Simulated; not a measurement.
# C2H4SiTe: inputs that go wrong

4 inputs were typed for C2H4SiTe. Each is run as it stands; the log then has to tell whether the result can be used.

Program: an electronic-structure code, Gaussian basis. Level of theory: the settings change from run to run. These are calculated values, not measurements.

## (1) The relaxed structure

The structure was relaxed beforehand with PBE0-D4 in a triple-zeta def2 set. Te takes a core potential in def2 sets; no spin-orbit term is included.

SMILES `C=C1[SiH2][Te]1`, 8 atoms, charge 0, spin multiplicity 1.

Atoms are counted from 1 here; the program's logs count them from 0.

Bond lengths: C1–C2 1.321 Å, C1–H5 1.085 Å, C1–H6 1.087 Å, C2–Si3 1.814 Å, C2–Te4 2.158 Å, Si3–Te4 2.454 Å, Si3–H7 1.481 Å, Si3–H8 1.481 Å. Angles: C2–C1–H5 123.2°, C2–C1–H6 120.0°, H5–C1–H6 116.8°, C1–C2–Si3 150.5°, C1–C2–Te4 133.8°, Si3–C2–Te4 75.7°, C2–Si3–Te4 58.5°, C2–Si3–H7 119.0°, C2–Si3–H8 119.0°, Te4–Si3–H7 118.9°, Te4–Si3–H8 118.9°, H7–Si3–H8 112.7°, C2–Te4–Si3 45.8°.

Geometry (Å):

```xyz
8
charge 0, multiplicity 1
C    -0.87568    1.28407   -0.34048
C    -0.20551    0.14552   -0.31218
Si    0.85055   -1.04424    0.56049
Te    0.10623   -1.43874   -1.74405
H    -1.43633    1.62228   -1.20566
H    -0.88258    1.93259    0.53201
H     2.26993   -0.69976    0.80412
H     0.26549   -1.85892    1.64985
```

## (2) Input 1

Contents of in.yaml:

```yaml
crystal:
  periodic: [false, false, false]
  atoms:
    - {symbol: C, position_ang: [-0.875682, 1.284066, -0.340482]}
    - {symbol: C, position_ang: [-0.205508, 0.145516, -0.312176]}
    - {symbol: Si, position_ang: [0.850552, -1.044242, 0.560494]}
    - {symbol: Te, position_ang: [0.106227, -1.438743, -1.744054]}
    - {symbol: H, position_ang: [-1.436333, 1.622284, -1.205660]}
    - {symbol: H, position_ang: [-0.882577, 1.932593, 0.532007]}
    - {symbol: H, position_ang: [2.269932, -0.699756, 0.804124]}
    - {symbol: H, position_ang: [0.265489, -1.858917, 1.649846]}
basis:
  gaussian: {orbitals: def2-SVP, fitting: {mean_field: cc-pVTZ-jkfit}, final_grid: {core_spheres: 8, valence_spheres: 7, degree: 23}, nuclear_model: gaussian}
hamiltonian: {xc: {name: PBE0-DH}}
output: {forces: true}
```

Run with:

```sh
$ dft run in.yaml --threads 2 --pin off --events-out ev --progress --plain --max-ram 4352MiB
```

Log:

```text
Functional definition: PBE0-DH
  name "PBE0-DH"
  cite "Brémond & Adamo, J. Chem. Phys. 135, 024106 (2011) doi:10.1063/1.3604569"
  cite "Perdew, Burke & Ernzerhof, Phys. Rev. Lett. 77, 3865 (1996) doi:10.1103/PhysRevLett.77.3865"
  parameter a = 1/2
  parameter c = 1/8
  exchange = (1 - a)*pbe_x + a*exact_x
  correlation = (1 - c)*pbe_c + c*(mp2_os + mp2_ss)
Error: <dir> the basis set cc-pVTZ-JKFIT has no functions for Te
```

Wall time 0.05 s (2 threads of AMD EPYC 9B14, shared host).

Diagnosis: The program refused the input. The fitting set named has no entry for an element of this molecule. Cure: leave the fitting key out, or name a set that covers all elements and suits the basis.

## (3) Input 2

Contents of in.yaml:

```yaml
crystal:
  periodic: [false, false, false]
  atoms:
    - {symbol: C, position_ang: [-0.875682, 1.284066, -0.340482]}
    - {symbol: C, position_ang: [-0.205508, 0.145516, -0.312176]}
    - {symbol: Si, position_ang: [0.850552, -1.044242, 0.560494]}
    - {symbol: Te, position_ang: [0.106227, -1.438743, -1.744054]}
    - {symbol: H, position_ang: [-1.436333, 1.622284, -1.205660]}
    - {symbol: H, position_ang: [-0.882577, 1.932593, 0.532007]}
    - {symbol: H, position_ang: [2.269932, -0.699756, 0.804124]}
    - {symbol: H, position_ang: [0.265489, -1.858917, 1.649846]}
basis:
  gaussian: {orbitals: STO-3G}
hamiltonian: {xc: {name: HF}}
correlation: {method: mp2, frozen_orbitals: {C: 9}}
accuracy: high
scf: {lower_state_search: off}
output: {forces: true}
```

Same command.

Log:

```text
Functional definition: HF
  name "HF"
  cite "Fock, Z. Phys. 61, 126 (1930) doi:10.1007/BF01340294"
  parent pbe
  exchange = exact_x
  correlation = 0
these checks for a lower state are left out or cut short: starts, cluster_reference, orbital_swaps, neighbouring_geometries, increment
Error: "frozen_orbitals" has no count for Si
```

Run time: 0.05 s. Hardware: 2 threads of AMD EPYC 9B14, shared host.

What is wrong: The program refused the input. Frozen orbitals are typed for one element alone, and the program wants a count for each. Fix: leave frozen_orbitals out, or give every element a count that its core really has.

## (4) Input 3

Contents of in.yaml:

```yaml
crystal:
  periodic: [false, false, false]
  atoms:
    - {symbol: C, position_ang: [-0.525409, 0.898846, -0.238337]}
    - {symbol: C, position_ang: [-0.143856, 0.087309, -0.187305]}
    - {symbol: Si, position_ang: [0.510331, -0.730970, 0.392346]}
    - {symbol: Te, position_ang: [0.063736, -1.007120, -1.220838]}
    - {symbol: H, position_ang: [-1.005433, 0.973370, -0.723396]}
    - {symbol: H, position_ang: [-0.617804, 1.159556, 0.372405]}
    - {symbol: H, position_ang: [1.361959, -0.489829, 0.562887]}
    - {symbol: H, position_ang: [0.159293, -1.115350, 1.154892]}
basis:
  gaussian: {orbitals: def2-TZVPP}
hamiltonian: {xc: {name: PBE}, dispersion: d3bjatm}
```

Launched as before.

Log:

```text
Functional definition: PBE
  name "PBE"
  cite "Perdew, Burke & Ernzerhof, Phys. Rev. Lett. 77, 3865 (1996) doi:10.1103/PhysRevLett.77.3865"
  parent pbe
  parameter kappa = 0.804
  parameter beta = 0.06672455060314922
  exchange = pbe_x(kappa = kappa, mu = beta*pi^2/3)
  correlation = pbe_c(beta = beta)
1270 factors; their error is unknown
mean field evaluation 1: about -17144.7776 eV, gradient 2.1e2 eV
mean field evaluation 2: about -16427.7795 eV, gradient 4.6e2 eV
mean field evaluation 4: about -17226.0486 eV, gradient 4.0e1 eV
mean field evaluation 8: about -17228.8672 eV, gradient 5.1e-1 eV
mean field evaluation 16: about -17228.7035 eV, gradient 3.1e-3 eV
mean field -17228.70354363 eV, -633.1431771938 hartree, gradient 3.9e-5 eV, S^2 0.000000; 0 other end points of the search recorded, 0 dependent functions left out
reference -17228.70357898 eV, -633.1431784927 hartree; 27, 27 occupied and 183, 183 virtual orbitals, 1270 factors
Total energy: -17228.94794071 eV, -633.1521586206 hartree
```

It took 2.4 s on 2 threads of AMD EPYC 9B14, shared host.

What is wrong: It ended without an error, which proves nothing about the input. The geometry is squeezed well below its size. The shortest distance is 0.67 Å (C1–H6), against 1.09 Å in the relaxed molecule. Its energy is no property of the relaxed molecule. Cure: use the relaxed coordinates.

## (5) Input 4

Contents of in.yaml:

```yaml
crystal:
  periodic: [false, false, false]
  atoms:
    - {symbol: C, position_ang: [-0.875682, 1.284066, -0.340482]}
    - {symbol: C, position_ang: [-0.205508, 0.145516, -0.312176]}
    - {symbol: Si, position_ang: [0.850552, -1.044242, 0.560494]}
    - {symbol: Te, position_ang: [0.106227, -1.438743, -1.744054]}
    - {symbol: H, position_ang: [-1.436333, 1.622284, -1.205660]}
    - {symbol: H, position_ang: [-0.882577, 1.932593, 0.532007]}
    - {symbol: H, position_ang: [2.269932, -0.699756, 0.804124]}
    - {symbol: H, position_ang: [0.265489, -1.858917, 1.649846]}
basis:
  gaussian: {orbitals: def2-SVPD}
hamiltonian: {xc: {name: HF}}
correlation: {method: mp2, frozen_orbitals: {C: 9}}
```

Same command.

Log:

```text
Functional definition: HF
  name "HF"
  cite "Fock, Z. Phys. 61, 126 (1930) doi:10.1007/BF01340294"
  parent pbe
  exchange = exact_x
  correlation = 0
Error: "frozen_orbitals" has no count for Si
```

Run time: 0.05 s. Hardware: 2 threads of AMD EPYC 9B14, shared host.

**Diagnosis.** Refused before any calculation. Frozen orbitals are typed for one element alone, and the program wants a count for each. Fix: leave frozen_orbitals out, or give every element a count that its core really has.

## (6) Summary

| input | level | ended | cause | time |
| --- | --- | --- | --- | --- |
| 1 | PBE0-DH/def2-SVP | refused | the fitting set named has no entry for an element of this molecule | 0.05 s |
| 2 | MP2/STO-3G | refused | frozen orbitals are typed for one element alone, and the program wants a count for each | 0.05 s |
| 3 | PBE/def2-TZVPP | converged | the geometry is squeezed well below its size | 2.4 s |
| 4 | MP2/def2-SVPD | refused | frozen orbitals are typed for one element alone, and the program wants a count for each | 0.05 s |

3 refused, 1 converged. A refusal costs next to no computing time. The dangerous case is the input that converges on a wrong geometry, charge, spin, basis or grid: often only a look at the input shows it.
